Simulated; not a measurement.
# SnSeS: a trial structure relaxed

Aim: relax SnSeS from this start, structure listed in a database for this formula (P3m1, No. 156), and see where it ends.

Computed with an electronic-structure code (DFT PBE, scalar-relativistic, plane waves, PAW, unless a step's input says otherwise).

1 further run of the same task is left out (it didn't finish).

## 1. Starting point

The structure is trigonal, space group P3m1 (No. 156). The conventional cell has a = 3.760 Å, b = 3.760 Å, c = 6.364 Å, α = 90.00°, β = 90.00°, γ = 120.00°. Around Sn (site symmetry 3m) lie 3 S at 2.61 Å and 3 Se at 2.69 Å. Se (site symmetry 3m) is surrounded by 3 Sn at 2.69 Å. S (site symmetry 3m) has 3 Sn at 2.61 Å as nearest neighbours.

Structure file:

```
Sn Se S
1.0
     3.76020    0.00000    0.00000
    -1.88010    3.25643    0.00000
     0.00000    0.00000    6.36403
Sn Se S
1 1 1
Direct
  0.33333 0.66667 0.00765
  0.00000 0.00000 0.75771
  0.66667 0.33333 0.23464
```

## 2. Quick check of gap, pressure and forces

The input, input.yaml:

```yaml
crystal:
  lattice:
    - [3.76020271, 0.0, 0.0]
    - [-1.880101355, 3.2564310702, 0.0]
    - [0.0, 0.0, 6.36402501]
  atoms:
    - { symbol: Sn, position: [0.33333333, 0.66666667, 0.00764606] }
    - { symbol: Se, position: [0.0, 0.0, 0.7577104] }
    - { symbol: S, position: [0.66666667, 0.33333333, 0.23464454] }
basis:
  ecutwfc: 420
kpoints:
  mp_grid: { grid: [6, 6, 4] }
hamiltonian:
  xc: pbe
scf:
  occupations: { method: gaussian, width: 0.1 }
  lower_state_search: "off"
output:
  forces: true
  stress: true
  eigenvalues: true
```

Started as:

```sh
> dft run input.yaml --threads 1 --pin off --max-ram 2560MiB --backend cpu --events-out ev --progress --plain --runs-dir out
```

Standard output (excerpt; [...] marks lines left out):

```text
Warning: RAYON_NUM_THREADS=1 ignored (pool sized by the plan → 1); use --threads N
[...]
Pseudopotentials: kind: paw
Pseudopotential: Sn, paw, valence charge 14, recommended cutoff 420 eV (normal), Sn.paw
Pseudopotential: Se, paw, valence charge 16, recommended cutoff 420 eV (normal), Se.paw
Pseudopotential: S, paw, valence charge 6, recommended cutoff 420 eV (normal), S.paw
Functional definition: PBE
[...]
Crystal: 3 atoms, lattice volume = 77.926 Å³
Basis set: ecut = 420 eV, 1533 PW (Γ), exchange–correlation on 54×54×90 points (8 copies of the dense FFT grid, shifted against one another)
Bands: 22, of which v1, the nominal top of the filled ones, is band 18 counted from 1 (17 counted from 0)
Symmetry: 6 space group operations
Space group: P3m1 (ITA 156), of the structure as read, at distance tolerance 4.3e-5 Å
k-points: 24 of 144 (time reversal used)
[...]
SCF iter   1: F=—  HF=-12396.372901 eV  |F-HF|=—  |Δ(HF+E_count)|=         —  Δρ=1.62e-3  dr2=4.69e-3  ethr=1.77e-3  ⟨swp⟩=5.8  Hψ=2481  notcnv=0
[...]
SCF iter   6: F=-12396.371324 eV  HF=-12396.371324 eV  |F-HF|=7.54e-8  |Δ(HF+E_count)|=   4.66e-7  Δρ=7.39e-6  dr2=5.99e-8  ethr=2.78e-10  ⟨swp⟩=6.0  Hψ=2263  notcnv=0
[...]
SCF converged after 6 iterations
Free energy (F): -12396.371324 eV
[...]
E sigma→0 (E₀):  -12396.371324 eV
Fermi energy:    6.934364 eV
[...]
--- Forces (eV/Å), atoms counted from 1 ---
  atom   1  Sn    -0.00000000    -0.00000000     0.02307517
  atom   2  Se     0.00000000    -0.00000000    -0.25148747
  atom   3  S     -0.00000000     0.00000000     0.22845246
[...]
--- Stress (GPa, compression-positive) ---
        1.947454       0.000000       0.000000
        0.000000       1.947454       0.000000
        0.000000       0.000000       2.120600
  P = ⅓ Tr σ = 2.0052 GPa (20.052 kbar)
--- Band table (eV; the first three rows and the last of 24) ---
  k-point 0: bands = ["-40.1006", "-40.1006", "-40.0787", "-40.0787", "-40.0698", "-14.6828", "-14.6828", "-14.6486", "-14.6300", "-14.6300", "-7.2380", "-5.5370", "0.7671", "5.5022", "5.5022", "6.1203", "6.3942", "6.3942", "7.7962", "9.7488", "11.3445", "11.3445"]
[...]
```

Run time: 4 s. Hardware: 1 thread of Arm Neoverse V1, shared host; peak memory 0.36 GiB.

From the probe: pressure 2.0 GPa, largest force 0.25 eV/Å, gap on this mesh 0.99 eV. By this gap the next run takes a mesh of 12×12×4 and a smearing of 0.02 eV.

## 3. The relaxation

input.yaml, as its differences from that of step 2:

```diff
@@ -12,3 +12,3 @@
 kpoints:
-  mp_grid: { grid: [6, 6, 4] }
+  mp_grid: { grid: [12, 12, 4] }
 hamiltonian:
@@ -16,4 +16,3 @@
 scf:
-  occupations: { method: gaussian, width: 0.1 }
-  lower_state_search: "off"
+  occupations: { method: gaussian, width: 0.02 }
 output:
@@ -22 +21,6 @@
   eigenvalues: true
+relax:
+  adjacent_minimum: "off"
+  f_tol: 0.01
+  max_steps: 80
+  cell: { stress_tol: 0.05 }
```

Started as:

```sh
> dft run input.yaml --threads 1 --pin off --max-ram 2560MiB --backend cpu --events-out ev --progress --plain --runs-dir out
```

Standard output:

```text
Warning: RAYON_NUM_THREADS=1 ignored (pool sized by the plan → 1); use --threads N
Engine: dft, aarch64-unknown-linux-gnu
Pseudopotentials: kind: paw
Pseudopotential: Sn, paw, valence charge 14, recommended cutoff 420 eV (normal), Sn.paw
Pseudopotential: Se, paw, valence charge 16, recommended cutoff 420 eV (normal), Se.paw
Pseudopotential: S, paw, valence charge 6, recommended cutoff 420 eV (normal), S.paw
Functional definition: PBE
  parameter kappa = 0.804
  parameter beta = 0.06672455060314922
  exchange = pbe_x(kappa = kappa, mu = beta*pi^2/3)
  correlation = pbe_c(beta = beta)
Crystal: 3 atoms, lattice volume = 77.926 Å³
Basis set: ecut = 420 eV, 1533 PW (Γ), exchange–correlation on 54×54×90 points (8 copies of the dense FFT grid, shifted against one another)
Bands: 22, of which v1, the nominal top of the filled ones, is band 18 counted from 1 (17 counted from 0)
Symmetry: 6 space group operations
Space group: P3m1 (ITA 156), of the structure as read, at distance tolerance 4.3e-5 Å
k-points: 69 of 576 (time reversal used)
Non-local potential: Sn, projectors of the file, l = 0: 2, l = 1: 2, l = 2: 2, l = 3: 2
Non-local potential: Se, projectors of the file, l = 0: 2, l = 1: 2, l = 2: 3, l = 3: 1
Non-local potential: S, projectors of the file, l = 0: 2, l = 1: 2, l = 2: 2
PAW form: soft (Blöchl's): semilocal exchange-correlation on the pseudo side does not see the compensation charge
PAW one-centre angular grid: Sn, 590 points (default); XC on 64 Gauss nodes
PAW one-centre angular grid: Se, 590 points (default); XC on 64 Gauss nodes
PAW one-centre angular grid: S, 110 points (default); XC on 64 Gauss nodes
Initial density: superposition of atomic densities (neutral atoms: chi_scale 0, normalization atom), corrected by the library's trained network
Initial wavefunctions: pseudopotential atomic-orbital guess
Functional: x = pbe(κ = 0.804, μ = 0.2195149727645171), c = pbe(β = 0.06672455060314922)
SCF iter   1: F=—  HF=-12396.381502 eV  |F-HF|=—  |Δ(HF+E_count)|=         —  Δρ=1.55e-3  dr2=4.18e-3  ethr=1.77e-3  ⟨swp⟩=6.4  Hψ=7642  notcnv=0
preconditioner: auto → Resta (q_TF=auto, 2.399 Å⁻¹)  ε∞=2.9  [insulator: Δε(μ)=1.019 eV  Ē_g=15.756 eV  σ=0.020 eV  W_gap=1.00  n_scr=22 (ndim 8)  ℏωp=21.4 eV  f_vac=0.101  D(μ)=0.00/eV (n_scr^D=0)  ε∞_Penn≈2.9]
SCF iter   2: F=—  HF=-12396.379967 eV  |F-HF|=—  |Δ(HF+E_count)|=   1.53e-3  Δρ=6.82e-4  dr2=2.22e-4  ethr=1.16e-5  ⟨swp⟩=2.7  Hψ=3348  notcnv=0
SCF iter   3: F=—  HF=-12396.380047 eV  |F-HF|=—  |Δ(HF+E_count)|=   7.94e-5  Δρ=3.72e-4  dr2=6.20e-5  ethr=6.16e-7  ⟨swp⟩=2.0  Hψ=2760  notcnv=0
SCF iter   4: F=—  HF=-12396.380038 eV  |F-HF|=—  |Δ(HF+E_count)|=   8.95e-6  Δρ=9.73e-5  dr2=4.66e-6  ethr=1.72e-7  ⟨swp⟩=2.0  Hψ=1967  notcnv=0
SCF iter   5: F=—  HF=-12396.380043 eV  |F-HF|=—  |Δ(HF+E_count)|=   5.14e-6  Δρ=1.77e-5  dr2=3.09e-7  ethr=1.30e-8  ⟨swp⟩=2.0  Hψ=2079  notcnv=0
SCF iter   6: F=-12396.380043 eV  HF=-12396.380043 eV  |F-HF|=6.91e-8  |Δ(HF+E_count)|=   4.01e-7  Δρ=6.96e-6  dr2=4.92e-8  ethr=2.78e-10  ⟨swp⟩=6.0  Hψ=6388  notcnv=0
SCF 1 converged in 6 iterations: F = -12396.380043 eV  dr2 = 4.92e-8
relax step   1: F+E_penalty+E_count = -12396.38004326 eV  Δ(F+E_penalty+E_count) = +0.000e0 eV  max|allowed force component| = 2.629e-1 eV/Å  Δτ_max = 0.0000 Å  P = +1.970 GPa  Ω = 77.926 Å³  (6 SCF iters, dr2 threshold 1.00e-7 eV, accepted)
Crystal: 3 atoms, lattice volume = 81.091 Å³
Basis set: ecut = 420 eV, 1581 PW (Γ), exchange–correlation on 54×54×90 points (8 copies of the dense FFT grid, shifted against one another)
Initial density: handed on by an earlier stage of this run
Initial wavefunctions: those handed on with the density
iter 1 solved again at ethr=2.13e-5 eV; its pass at ethr=3.10e-3 eV (dr2=7.69e-3 eV) is discarded
SCF iter   1: F=—  HF=-12396.383938 eV  |F-HF|=—  |Δ(HF+E_count)|=         —  Δρ=2.50e-3  dr2=7.52e-3  ethr=2.13e-5  ⟨swp⟩=1.7  Hψ=8880  notcnv=0
preconditioner: auto → Resta (q_TF=auto, 2.383 Å⁻¹)  ε∞=2.8  [insulator: Δε(μ)=0.771 eV  Ē_g=15.500 eV  σ=0.020 eV  W_gap=1.00  n_scr=22 (ndim 8)  ℏωp=21.0 eV  f_vac=0.109  D(μ)=0.00/eV (n_scr^D=0)  ε∞_Penn≈2.8]
SCF iter   2: F=—  HF=-12396.382282 eV  |F-HF|=—  |Δ(HF+E_count)|=   1.66e-3  Δρ=1.22e-3  dr2=1.25e-3  ethr=2.09e-5  ⟨swp⟩=2.0  Hψ=2051  notcnv=0
SCF iter   3: F=—  HF=-12396.382137 eV  |F-HF|=—  |Δ(HF+E_count)|=   1.45e-4  Δρ=4.09e-4  dr2=2.32e-4  ethr=3.48e-6  ⟨swp⟩=2.5  Hψ=2158  notcnv=0
SCF iter   4: F=—  HF=-12396.382087 eV  |F-HF|=—  |Δ(HF+E_count)|=   5.04e-5  Δρ=1.31e-4  dr2=1.65e-5  ethr=6.46e-7  ⟨swp⟩=2.0  Hψ=2745  notcnv=0
SCF iter   5: F=—  HF=-12396.382097 eV  |F-HF|=—  |Δ(HF+E_count)|=   9.71e-6  Δρ=5.15e-5  dr2=1.91e-6  ethr=4.57e-8  ⟨swp⟩=2.0  Hψ=2760  notcnv=0
SCF iter   6: F=-12396.382100 eV  HF=-12396.382099 eV  |F-HF|=2.21e-7  |Δ(HF+E_count)|=   2.77e-6  Δρ=1.29e-5  dr2=1.68e-7  ethr=8.33e-10  ⟨swp⟩=6.2  Hψ=7278  notcnv=0
SCF 2 converged in 6 iterations: F = -12396.382100 eV  dr2 = 1.68e-7
relax step   2: F+E_penalty+E_count = -12396.38209968 eV  Δ(F+E_penalty+E_count) = -2.056e-3 eV  max|allowed force component| = 4.273e-1 eV/Å  Δτ_max = 0.0246 Å  P = -1.217 GPa  Ω = 81.091 Å³  energy of the carried Pulay correction = -7.010e-4 eV  (6 SCF iters, dr2 threshold 3.00e-7 eV, accepted)
Crystal: 3 atoms, lattice volume = 82.125 Å³
Basis set: ecut = 420 eV, 1629 PW (Γ), exchange–correlation on 54×54×90 points (8 copies of the dense FFT grid, shifted against one another)
iter 1 solved again at ethr=2.55e-5 eV; its pass at ethr=3.10e-3 eV (dr2=9.19e-3 eV) is discarded
SCF iter   1: F=—  HF=-12396.396209 eV  |F-HF|=—  |Δ(HF+E_count)|=         —  Δρ=3.15e-3  dr2=8.56e-3  ethr=2.55e-5  ⟨swp⟩=2.0  Hψ=9441  notcnv=0
preconditioner: auto → Resta (q_TF=auto, 2.378 Å⁻¹)  ε∞=2.8  [insulator: Δε(μ)=0.972 eV  Ē_g=15.604 eV  σ=0.020 eV  W_gap=1.00  n_scr=22 (ndim 8)  ℏωp=20.9 eV  f_vac=0.130  D(μ)=0.00/eV (n_scr^D=0)  ε∞_Penn≈2.8]
SCF iter   2: F=—  HF=-12396.393729 eV  |F-HF|=—  |Δ(HF+E_count)|=   2.48e-3  Δρ=1.47e-3  dr2=1.55e-3  ethr=2.38e-5  ⟨swp⟩=2.0  Hψ=2090  notcnv=0
SCF iter   3: F=—  HF=-12396.393357 eV  |F-HF|=—  |Δ(HF+E_count)|=   3.72e-4  Δρ=3.18e-4  dr2=1.22e-4  ethr=4.30e-6  ⟨swp⟩=2.0  Hψ=2650  notcnv=0
SCF iter   4: F=—  HF=-12396.393318 eV  |F-HF|=—  |Δ(HF+E_count)|=   3.89e-5  Δρ=1.17e-4  dr2=1.41e-5  ethr=3.38e-7  ⟨swp⟩=2.6  Hψ=2438  notcnv=0
SCF iter   5: F=—  HF=-12396.393322 eV  |F-HF|=—  |Δ(HF+E_count)|=   4.07e-6  Δρ=3.46e-5  dr2=1.81e-6  ethr=3.91e-8  ⟨swp⟩=2.6  Hψ=2813  notcnv=0
SCF iter   6: F=-12396.393323 eV  HF=-12396.393323 eV  |F-HF|=1.19e-7  |Δ(HF+E_count)|=   7.47e-7  Δρ=1.21e-5  dr2=2.34e-7  ethr=8.33e-10  ⟨swp⟩=6.0  Hψ=7163  notcnv=0
SCF 3 converged in 6 iterations: F = -12396.393323 eV  dr2 = 2.34e-7
relax step   3: F+E_penalty+E_count = -12396.39332305 eV  Δ(F+E_penalty+E_count) = -1.122e-2 eV  max|allowed force component| = 6.673e-2 eV/Å  Δτ_max = 0.0556 Å  P = -0.221 GPa  Ω = 82.125 Å³  energy of the carried Pulay correction = -9.240e-4 eV  (6 SCF iters, dr2 threshold 3.00e-7 eV, accepted)
[... 10 lines left out ...]
relax step   4: F+E_penalty+E_count = -12396.39820506 eV  Δ(F+E_penalty+E_count) = -4.882e-3 eV  max|allowed force component| = 1.447e-2 eV/Å  Δτ_max = 0.0187 Å  P = -0.084 GPa  Ω = 82.957 Å³  energy of the carried Pulay correction = -1.101e-3 eV  (5 SCF iters, dr2 threshold 3.00e-7 eV, accepted)
[... 11 lines left out ...]
relax step   5: F+E_penalty+E_count = -12396.39972306 eV  Δ(F+E_penalty+E_count) = -1.518e-3 eV  max|allowed force component| = 9.550e-3 eV/Å  Δτ_max = 0.0280 Å  P = +0.107 GPa  Ω = 84.219 Å³  energy of the carried Pulay correction = -1.367e-3 eV  (6 SCF iters, dr2 threshold 1.38e-7 eV, accepted)
[... 11 lines left out ...]
relax step   6: F+E_penalty+E_count = -12396.39986264 eV  Δ(F+E_penalty+E_count) = -1.396e-4 eV  max|allowed force component| = 4.615e-3 eV/Å  Δτ_max = 0.0135 Å  P = +0.067 GPa  Ω = 85.038 Å³  energy of the carried Pulay correction = -1.537e-3 eV  (6 SCF iters, dr2 threshold 3.16e-8 eV, accepted)
[... 11 lines left out ...]
relax step   7: F+E_penalty+E_count = -12396.39986402 eV  Δ(F+E_penalty+E_count) = -1.379e-6 eV  max|allowed force component| = 7.385e-4 eV/Å  Δτ_max = 0.0065 Å  P = +0.007 GPa  Ω = 85.496 Å³  energy of the carried Pulay correction = -1.632e-3 eV  (6 SCF iters, dr2 threshold 1.82e-8 eV, accepted)
[... 13 lines left out ...]
relax step   8: F+E_penalty+E_count = -12396.39981225 eV  Δ(F+E_penalty+E_count) = +5.177e-5 eV  max|allowed force component| = 1.899e-3 eV/Å  Δτ_max = 0.0065 Å  P = +0.005 GPa  Ω = 85.873 Å³  energy of the carried Pulay correction = -1.709e-3 eV  (8 SCF iters, accepted)
Basis set: ecut = 420 eV, 1691 PW (Γ), exchange–correlation on 54×54×96 points (8 copies of the dense FFT grid, shifted against one another)
Initial wavefunctions: pseudopotential atomic-orbital guess (no wavefunctions were taken with the density)
iter 1 solved again at ethr=1.73e-7 eV; its pass at ethr=3.10e-3 eV (dr2=6.21e-5 eV) is discarded
SCF iter   1: F=—  HF=-12396.392296 eV  |F-HF|=—  |Δ(HF+E_count)|=         —  Δρ=6.49e-4  dr2=9.87e-6  ethr=1.73e-7  ⟨swp⟩=3.2  Hψ=11540  notcnv=0
preconditioner: auto → Resta (q_TF=auto, 2.360 Å⁻¹)  ε∞=2.7  [insulator: Δε(μ)=0.917 eV  Ē_g=15.625 eV  σ=0.020 eV  W_gap=1.00  n_scr=22 (ndim 8)  ℏωp=20.4 eV  f_vac=0.181  D(μ)=0.00/eV (n_scr^D=0)  ε∞_Penn≈2.7]
SCF iter   2: F=—  HF=-12396.399016 eV  |F-HF|=—  |Δ(HF+E_count)|=   6.72e-3  Δρ=3.27e-4  dr2=2.29e-6  ethr=2.74e-8  ⟨swp⟩=3.1  Hψ=2555  notcnv=0
SCF iter   3: F=—  HF=-12396.401867 eV  |F-HF|=—  |Δ(HF+E_count)|=   2.85e-3  Δρ=3.85e-5  dr2=2.10e-7  ethr=6.35e-9  ⟨swp⟩=2.4  Hψ=2123  notcnv=0
SCF iter   4: F=—  HF=-12396.401907 eV  |F-HF|=—  |Δ(HF+E_count)|=   4.03e-5  Δρ=6.44e-6  dr2=2.78e-8  ethr=5.84e-10  ⟨swp⟩=2.2  Hψ=2219  notcnv=0
SCF iter   5: F=—  HF=-12396.401908 eV  |F-HF|=—  |Δ(HF+E_count)|=   6.67e-7  Δρ=1.59e-6  dr2=2.46e-9  ethr=7.72e-11  ⟨swp⟩=2.0  Hψ=2758  notcnv=0
SCF iter   6: F=—  HF=-12396.401908 eV  |F-HF|=—  |Δ(HF+E_count)|=   2.26e-8  Δρ=5.50e-7  dr2=3.40e-10  ethr=6.82e-12  ⟨swp⟩=2.0  Hψ=1981  notcnv=0
SCF iter   7: F=—  HF=-12396.401908 eV  |F-HF|=—  |Δ(HF+E_count)|=   1.19e-9  Δρ=1.39e-7  dr2=3.01e-11  ethr=1.00e-12  ⟨swp⟩=2.5  Hψ=2386  notcnv=0
SCF iter   8: F=-12396.401908 eV  HF=-12396.401908 eV  |F-HF|=1.82e-12  |Δ(HF+E_count)|=  1.35e-10  Δρ=3.45e-8  dr2=1.47e-12  ethr=1.00e-12  ⟨swp⟩=6.0  Hψ=6509  notcnv=0
SCF 9 converged in 8 iterations: F = -12396.401908 eV  dr2 = 1.47e-12
relax step   9: F+E_penalty+E_count = -12396.40190817 eV  Δ(F+E_penalty+E_count) = -2.096e-3 eV  max|allowed force component| = 5.335e-4 eV/Å  Δτ_max = 0.0000 Å  P = +0.007 GPa  Ω = 85.873 Å³  stress off target by 3.40e-2 GPa  SCF on the basis re-selected at this cell (its energy is not comparable with the rows above)  (8 SCF iters)
basis re-selected at this cell: Δ(F+E_penalty+E_count) = -2.096e-3 eV, ΔP = +0.002 GPa vs the last step (what re-selecting the basis moved, of the pressure what is left beyond the Pulay correction that the steps carried, after the strain that the cell walked since its last selection, with what the two solves' SCF thresholds leave and, on support functions, any second-order correction that the steps lacked; it is no measure of the basis error at this ecutwfc). The dense FFT grid was sized anew with the basis: this SCF ran on 27×27×48 points, the steps before it on 27×27×45, so part of this shift can come from that change (see relax.cell in the input reference). This SCF's stress stands 3.40e-2 GPa from its target on what of the cell is left free (relax.cell.stress_tol is 5.00e-2 GPa) and its largest allowed force component is 5.34e-4 eV/Å (relax.f_tol is 1.00e-2 eV/Å): within both
SCF converged after 8 iterations
Free energy (F): -12396.401908 eV
Harris-Foulkes:  -12396.401908 eV  (|F-HF|=1.82e-12)
Internal energy: -12396.401908 eV  (E = F + TS)
E sigma→0 (E₀):  -12396.401908 eV
Fermi energy:    5.721074 eV
--- Per-component energies (eV) ---
  E_band       = -565.656557
  E_kinetic    = 410.948328
  E_local      = -4903.446706  (includes V_loc(G=0)·N_el)
  E_nonlocal   = -597.897805
  E_hartree    = 2476.650383
  E_xc         = -581.444102
  E_vxc        = -278.883129  (∫ρ·V_xc dr)
  E_paw        = -6653.306435  (= ΣΔE_a)
  E_vpaw       = -149.677395  (= ΣTr[D̂ρ^β])
  E_aug_tail   = -0.000608  (compensation charges beyond the density's cutoff)
  E_ewald      = -2547.904963
  E_smearing   = -0.000000  (= −TS)
  E_closure    = 0.000000  (closes the sum)
  Σ components = -12396.401908   (vs F -12396.401908, Δ=0.00e0)
--- Forces (eV/Å), atoms counted from 1 ---
  atom   1  Sn     0.00000000     0.00000000     0.00010077
  atom   2  Se     0.00000000    -0.00000000    -0.00053345
  atom   3  S      0.00000000     0.00000000     0.00043294
  max |Σ_I F_I| component: 2.58e-7 eV/Å
--- Stress (GPa, compression-positive) ---
       -0.006195       0.000000       0.000000
        0.000000      -0.006195       0.000000
       -0.000000       0.000000       0.034023
  P = ⅓ Tr σ = 0.0072 GPa (0.072 kbar)
--- Band table (eV; the first three rows and the last of 69) ---
  k-point 0: bands = ["-41.2770", "-41.2770", "-41.2539", "-41.2539", "-41.2447", "-15.8453", "-15.8453", "-15.8136", "-15.7975", "-15.7975", "-8.2042", "-6.6833", "-0.2388", "4.3654", "4.3654", "4.6389", "5.2479", "5.2479", "6.6005", "8.5504", "10.0834", "10.0834"]
  k-point 1: bands = ["-41.2770", "-41.2770", "-41.2539", "-41.2539", "-41.2447", "-15.8453", "-15.8453", "-15.8136", "-15.7975", "-15.7975", "-8.1872", "-6.7193", "-0.1021", "4.1752", "4.3629", "4.3629", "5.2555", "5.2555", "7.0007", "8.5470", "10.0533", "10.0533"]
  k-point 2: bands = ["-41.2770", "-41.2770", "-41.2539", "-41.2539", "-41.2447", "-15.8453", "-15.8453", "-15.8136", "-15.7975", "-15.7975", "-8.1696", "-6.7558", "0.0486", "3.7894", "4.3603", "4.3603", "5.2632", "5.2632", "7.3123", "8.5394", "10.0237", "10.0237"]
  k-point 68: bands = ["-41.2767", "-41.2766", "-41.2540", "-41.2540", "-41.2443", "-15.8612", "-15.8591", "-15.7974", "-15.7968", "-15.7797", "-6.2340", "-6.1708", "-1.7992", "1.4418", "1.6564", "1.9763", "4.4964", "4.6483", "7.4417", "10.3563", "10.4379", "11.8401"]
--- Relaxed structure (8 steps of the walk, 8 accepted, 1 SCFs on fresh bases) ---
  F+E_penalty+E_count = -12396.40190817 eV   max|allowed force component| = 5.335e-4 eV/Å   (the final SCF, on the basis selected at the relaxed cell)
  cell:  # Å, volume = 85.8735 Å³
    - [3.7880743947778757, 0.0, 0.0]
    - [-1.8940371973889378, 3.2805686573030033, -4.228761462317275e-32]
    - [0.0, -8.264244851863834e-32, 6.910214066042188]
  atoms:
    - { symbol: Sn, position: [0.33333333333333326, 0.6666666666666665, 0.007253238432454506] }
    - { symbol: Se, position: [5.469040570987615e-33, 1.0980763458438226e-32, 0.7740859213805873] }
    - { symbol: S, position: [0.6666666666666665, 0.33333333333333326, 0.21866184018695817] }
```

Wall time 2 min (1 thread of Arm Neoverse V1, shared host); peak memory 0.45 GiB.

Step by step:

| step | E - E(step 1) (eV/cell) | largest force component (eV/Å) | pressure (GPa) | volume (Å³) |
| --- | --- | --- | --- | --- |
| 1 | 0.0000 | 0.2629 | 1.97 | 77.93 |
| 2 | -0.0021 | 0.4273 | -1.22 | 81.09 |
| 3 | -0.0133 | 0.0667 | -0.22 | 82.12 |
| 4 | -0.0182 | 0.0145 | -0.08 | 82.96 |
| 5 | -0.0197 | 0.0095 | 0.11 | 84.22 |
| 6 | -0.0198 | 0.0046 | 0.07 | 85.04 |
| 7 | -0.0198 | 0.0007 | 0.01 | 85.50 |
| 8 | -0.0198 | 0.0019 | 0.00 | 85.87 |
| 9 | -0.0219 | 0.0005 | 0.01 | 85.87 |

Step 1 is the start. Step 9 repeats the geometry before it on a plane-wave basis chosen anew for that cell, so its energy need not be comparable with the rows above.

|  | before | after | change |
| --- | --- | --- | --- |
| a (Å) | 3.760 | 3.788 | +0.7 % |
| b (Å) | 3.760 | 3.788 | +0.7 % |
| c (Å) | 6.364 | 6.910 | +8.6 % |
| volume (Å³/atom) | 25.98 | 28.62 | +10.2 % |
| shortest distance (Å) | 2.608 | 2.630 | +0.9 % |
| space group (0.01 Å) | P3m1 | P3m1 | same |

The end holds layers, chains or molecules that no bond joins, and this functional has no dispersion term, so the space between them comes out too large.

The run keeps the 6 symmetry operations of the start, so it could not have lowered the symmetry.

[end of part 1 of 2]
